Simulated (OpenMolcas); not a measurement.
# Mn³⁺ among point charges: CASSCF and CASPT2 levels and susceptibility, part 2 of 2

Aim: the splitting of the states of Mn³⁺ in the field of 5 point charges, its lowest levels with spin-orbit coupling and its magnetic susceptibility.

OpenMolcas 26.06; ANO-RCC-VDZP, DKH2, active space 4 electrons in 5 orbitals (3d), orbitals: per spin and parity. Surroundings: 5 point charges of -1.62 e arranged as a trigonal bipyramid (D3h), 1.92 Å from the ion, with the axial distance 1.690 Å.

## 7. CASPT2: IPEA 0.25, imaginary shift 0.1 (closed shells correlated: 3s 3p)

Input file a.inp:

```
>>> COPY JOB001 $Project.JobIph
&CASPT2
Multistate=5 1 2 3 4 5
NoMult
Frozen=5
IPEA=0.25
Imaginary=0.1
MaxIter=60
WThr=0.0 0.3 0.05
PrWF=0.5
NoMix
>>> COPY JOB002 $Project.JobIph
&CASPT2
Multistate=45 1 2 3 4 5 6 7 8 9 10 11 12 13 14 15 16 17 18 19 20 21 22
23 24 25 26 27 28 29 30 31 32 33 34 35 36 37 38 39 40 41 42 43 44 45
NoMult
Frozen=5
IPEA=0.25
Imaginary=0.1
MaxIter=60
WThr=0.0 0.3 0.05
PrWF=0.5
NoMix
>>> COPY JOB003 $Project.JobIph
&CASPT2
Multistate=50 1 2 3 4 5 6 7 8 9 10 11 12 13 14 15 16 17 18 19 20 21 22
23 24 25 26 27 28 29 30 31 32 33 34 35 36 37 38 39 40 41 42 43 44 45 46
47 48 49 50
NoMult
Frozen=5
IPEA=0.25
Imaginary=0.1
MaxIter=60
WThr=0.0 0.3 0.05
PrWF=0.5
NoMix
```

Output:

```text
Orbital specifications:
      -----------------------

      Symmetry species                           1
                                                 a
      Frozen orbitals                            5
      Inactive orbitals                          4
      Active orbitals                            5
      Secondary orbitals                        20
      Deleted orbitals                           0
      Number of basis functions                 34
Type of calculation                        SS-CASPT2
      Fock operator                              state-specific
      IPEA shift                                 0.25
      Real shift                                 0.00
      Imaginary shift                            0.10
      The input orbitals will be transformed to quasi-canonical
Reference energy:       -1162.5019314135
      E2 (Non-variational):      -0.2629466472
      Shift correction:          -0.0000801059
      E2 (Variational):          -0.2630267531
      Total energy:           -1162.7649581666
      Residual norm:              0.0000006782
      Reference weight:           0.95982
      Contributions to the CASPT2 correlation energy
      Active & Virtual Only:         -0.0336572857
      One Inactive Excited:          -0.1277037341
      Two Inactive Excited:          -0.1015856274
Reference energy:       -1162.4744637912
      E2 (Non-variational):      -0.2609808711
      Shift correction:          -0.0000777460
      E2 (Variational):          -0.2610586171
      Total energy:           -1162.7355224083
      Residual norm:              0.0000003036
      Reference weight:           0.96055
      Contributions to the CASPT2 correlation energy
      Active & Virtual Only:         -0.0324268094
      One Inactive Excited:          -0.1272405818
      Two Inactive Excited:          -0.1013134799
::    CASPT2 Root  1     Total energy:  -1162.76495817
::    CASPT2 Root  2     Total energy:  -1162.73552241
::    CASPT2 Root  3     Total energy:  -1162.73552245
::    CASPT2 Root  4     Total energy:  -1162.72042531
::    CASPT2 Root  5     Total energy:  -1162.71967210
Orbital specifications:
      -----------------------

      Symmetry species                           1
                                                 a
      Frozen orbitals                            5
      Inactive orbitals                          4
      Active orbitals                            5
      Secondary orbitals                        20
      Deleted orbitals                           0
      Number of basis functions                 34
Type of calculation                        SS-CASPT2
      Fock operator                              state-specific
      IPEA shift                                 0.25
      Real shift                                 0.00
      Imaginary shift                            0.10
      The input orbitals will be transformed to quasi-canonical
Reference energy:       -1162.3895487272
      E2 (Non-variational):      -0.2690335547
      Shift correction:          -0.0000947418
      E2 (Variational):          -0.2691282965
      Total energy:           -1162.6586770238
      Residual norm:              0.0000003030
      Reference weight:           0.95744
      Contributions to the CASPT2 correlation energy
      Active & Virtual Only:         -0.0348590897
      One Inactive Excited:          -0.1368519403
      Two Inactive Excited:          -0.0973225247
Reference energy:       -1162.3895487272
      E2 (Non-variational):      -0.2692160054
      Shift correction:          -0.0000949061
      E2 (Variational):          -0.2693109114
      Total energy:           -1162.6588596387
      Residual norm:              0.0000003033
      Reference weight:           0.95738
      Contributions to the CASPT2 correlation energy
      Active & Virtual Only:         -0.0348613356
      One Inactive Excited:          -0.1369398021
      Two Inactive Excited:          -0.0974148676
::    CASPT2 Root  1     Total energy:  -1162.65867702
::    CASPT2 Root  2     Total energy:  -1162.65885964
::    CASPT2 Root  3     Total energy:  -1162.65454322
::    CASPT2 Root  4     Total energy:  -1162.65453984
::    CASPT2 Root  5     Total energy:  -1162.64842494
::    CASPT2 Root  6     Total energy:  -1162.64853486
::    CASPT2 Root  7     Total energy:  -1162.65412576
::    CASPT2 Root  8     Total energy:  -1162.63748545
::    CASPT2 Root  9     Total energy:  -1162.63748638
::    CASPT2 Root 10     Total energy:  -1162.64178408
::    CASPT2 Root 11     Total energy:  -1162.64176738
::    CASPT2 Root 12     Total energy:  -1162.63175363
::    CASPT2 Root 13     Total energy:  -1162.63442388
::    CASPT2 Root 14     Total energy:  -1162.63442307
::    CASPT2 Root 15     Total energy:  -1162.63644370
::    CASPT2 Root 16     Total energy:  -1162.63057118
::    CASPT2 Root 17     Total energy:  -1162.63075222
::    CASPT2 Root 18     Total energy:  -1162.63100590
::    CASPT2 Root 19     Total energy:  -1162.63100538
::    CASPT2 Root 20     Total energy:  -1162.63120444
::    CASPT2 Root 21     Total energy:  -1162.63115848
::    CASPT2 Root 22     Total energy:  -1162.61866713
::    CASPT2 Root 23     Total energy:  -1162.61866552
::    CASPT2 Root 24     Total energy:  -1162.60557335
::    CASPT2 Root 25     Total energy:  -1162.60569798
::    CASPT2 Root 26     Total energy:  -1162.60620636
::    CASPT2 Root 27     Total energy:  -1162.60620425
::    CASPT2 Root 28     Total energy:  -1162.59622322
::    CASPT2 Root 29     Total energy:  -1162.59273461
::    CASPT2 Root 30     Total energy:  -1162.59268491
Orbital specifications:
      -----------------------

      Symmetry species                           1
                                                 a
      Frozen orbitals                            5
      Inactive orbitals                          4
      Active orbitals                            5
      Secondary orbitals                        20
      Deleted orbitals                           0
      Number of basis functions                 34
Type of calculation                        SS-CASPT2
      Fock operator                              state-specific
      IPEA shift                                 0.25
      Real shift                                 0.00
      Imaginary shift                            0.10
      The input orbitals will be transformed to quasi-canonical
Reference energy:       -1162.3443445939
      E2 (Non-variational):      -0.2705647535
      Shift correction:          -0.0000983428
      E2 (Variational):          -0.2706630963
      Total energy:           -1162.6150076902
      Residual norm:              0.0000001224
      Reference weight:           0.95693
      Contributions to the CASPT2 correlation energy
      Active & Virtual Only:         -0.0336701695
      One Inactive Excited:          -0.1430817568
      Two Inactive Excited:          -0.0938128272
Reference energy:       -1162.3443442324
      E2 (Non-variational):      -0.2708507839
      Shift correction:          -0.0000992646
      E2 (Variational):          -0.2709500485
      Total energy:           -1162.6152942809
      Residual norm:              0.0000001283
      Reference weight:           0.95679
      Contributions to the CASPT2 correlation energy
      Active & Virtual Only:         -0.0337888688
      One Inactive Excited:          -0.1432490462
      Two Inactive Excited:          -0.0938128689
::    CASPT2 Root  1     Total energy:  -1162.61500769
::    CASPT2 Root  2     Total energy:  -1162.61529428
::    CASPT2 Root  3     Total energy:  -1162.60594930
::    CASPT2 Root  4     Total energy:  -1162.60309517
::    CASPT2 Root  5     Total energy:  -1162.60309167
::    CASPT2 Root  6     Total energy:  -1162.60325461
::    CASPT2 Root  7     Total energy:  -1162.60326205
::    CASPT2 Root  8     Total energy:  -1162.60244100
::    CASPT2 Root  9     Total energy:  -1162.60238968
::    CASPT2 Root 10     Total energy:  -1162.58537936
::    CASPT2 Root 11     Total energy:  -1162.58537774
::    CASPT2 Root 12     Total energy:  -1162.59080648
::    CASPT2 Root 13     Total energy:  -1162.59062455
::    CASPT2 Root 14     Total energy:  -1162.58491888
::    CASPT2 Root 15     Total energy:  -1162.58492933
::    CASPT2 Root 16     Total energy:  -1162.59317475
::    CASPT2 Root 17     Total energy:  -1162.57690521
::    CASPT2 Root 18     Total energy:  -1162.57687677
::    CASPT2 Root 19     Total energy:  -1162.57733203
::    CASPT2 Root 20     Total energy:  -1162.57733223
::    CASPT2 Root 21     Total energy:  -1162.55993000
::    CASPT2 Root 22     Total energy:  -1162.55941569
::    CASPT2 Root 23     Total energy:  -1162.56142756
::    CASPT2 Root 24     Total energy:  -1162.56206404
::    CASPT2 Root 25     Total energy:  -1162.55669896
::    CASPT2 Root 26     Total energy:  -1162.55108585
::    CASPT2 Root 27     Total energy:  -1162.55102777
::    CASPT2 Root 28     Total energy:  -1162.54347901
::    CASPT2 Root 29     Total energy:  -1162.54116233
::    CASPT2 Root 30     Total energy:  -1162.54116095
```

This run took 9.8 s in all on 1 thread of Arm Neoverse V1, shared host.

SS-CASPT2: lowest energy less the reference's lowest, -0.2630 hartree; reference weights 0.945 to 0.961.

States without spin-orbit coupling:

| state | degeneracy | E (cm-1) | free-ion L (%) |
| --- | --- | --- | --- |
| 5A1 | 1 | 0 | D (100) |
| 5E | 2 | 6460 | D (100) |
| 5E | 2 | 9856 | D (100) |
| 3E | 2 | 23306 | H (83) |
| 3A2 | 1 | 24233 | H (82) |
| 3A1 | 1 | 24234 | H (82) |
| 3A2 | 1 | 24325 | P (55) |
| 3E | 2 | 25564 | H (62) |
| 3E | 2 | 27035 | P (60) |
| 3E | 2 | 27977 | H (100) |
| 3A1 | 1 | 28206 | G (86) |
| 3E | 2 | 28649 | H (45) |
| 3A2 | 1 | 29235 | H (82) |
| 3A1 | 1 | 29356 | F (59) |
| 3A2 | 1 | 29366 | F (59) |
| 3E | 2 | 29399 | F (84) |
| 3E | 2 | 29475 | F (53) |
| 3E | 2 | 32107 | G (42) |
| singlet | 2 | 32879 | I (100) |
| 3E | 2 | 34842 | G (82) |
| 1A1 | 1 | 34898 | I (59) |
| 3E | 2 | 34967 | G (78) |
| 1E | 2 | 35489 | G (74) |
| 1E | 2 | 35525 | I (60) |

With spin-orbit coupling:

```tsv
E (cm-1)	Degeneracy	Label	2S+1	g
0	1	A1	5	
7	2	E	5	0.00 0.00 4.00
27	2	E	5	0.00 0.00 8.01
6310	2	E	5	0.00 0.00 6.00
6390	1	A2	5	
6400	1	A1	5	
6490	2	E	5	0.00 0.00 2.00
6580	2	E	5	0.00 0.00 6.00
6670	2		5	0.00 0.00 10.00
9510	2		5	0.00 0.00 4.01
9720	2	E	5	
9910	2	E	5	0.00 0.00 4.00
10090	2		5	0.00 0.00 8.00
10260	2	E	5	0.00 0.00 12.00
23270	1	A2	3	
23270	1	A1	3	
23290	2	E	3	0.00 0.00 8.00
23360	2	E	3	0.00 0.00 11.97
24180	1	A1	3	
24200	2	E	3	0.00 0.00 2.00
24250	1	A1	3	
24250	1	A2	3	
24290	2	E	3	0.00 0.00 3.96
24310	2	E	3	0.00 0.00 9.97
```

Powder χT (cm³ K/mol): 1.10 at 2 K, 2.05 at 5 K, 2.45 at 10 K, 2.67 at 20 K, 2.79 at 50 K, 2.82 at 100 K, 2.84 at 150 K, 2.85 at 200 K, 2.86 at 250 K, 2.87 at 300 K.

## 8. The methods side by side

A. CASSCF
B. SS-CASPT2, IPEA 0.25, imaginary shift 0.1 (closed shells correlated: 3s 3p)

| method | ground state | first state of that spin (cm-1) | first gap with spin-orbit (cm-1) | χT at 300 K |
| --- | --- | --- | --- | --- |
| A | 5A1 | 5E 6028 | 6.8 | 2.86 |
| B | 5A1 | 5E 6460 | 6.8 | 2.87 |

## 9. What came out

What follows sums up all 2 parts.

```
                                            quantity                                                                        value
                                              method  SS-CASPT2, IPEA 0.25, imaginary shift 0.1 (closed shells correlated: 3s 3p)
                              spin-free ground state                                              5A1, 1-fold in its orbital part
first state of the same spin within the active space                                                              5E at 6460 cm⁻¹
                                        lowest level                                                                    1-fold A1
                                          next level                                                                     6.8 cm⁻¹
                                         χT at 300 K                                                               2.87 cm³ K/mol
                           effective moment at 300 K                                                                      4.79 μB
```

Cost by method:

| method | time of its own steps | time with the reference |
| --- | --- | --- |
| A. CASSCF | 26 s | 26 s |
| B. SS-CASPT2, IPEA 0.25, imaginary shift 0.1, +3s 3p | 9.8 s | 36 s |

Times are of one thread on a shared host.

What this shows: The spin-free ground state (5A1) comes to 100 % from free-ion D terms and keeps the highest spin of the shell. χT at 300 K is 2.87, against 3.01 cm³ K/mol for the spin alone; near agreement at one temperature doesn't show that the orbital moment is quenched. An active space of the d shell alone favours high spin; real ions in strong fields can be low spin. CASPT2 does not keep the components of a term degenerate, and the means are used. The field of point charges can differ much from that of real complexes. With metal d orbitals alone active, the gaps between spin states are rough; where two lie within a few thousand cm-1, their order is open. This is an electrostatic model: the charges have no orbitals.
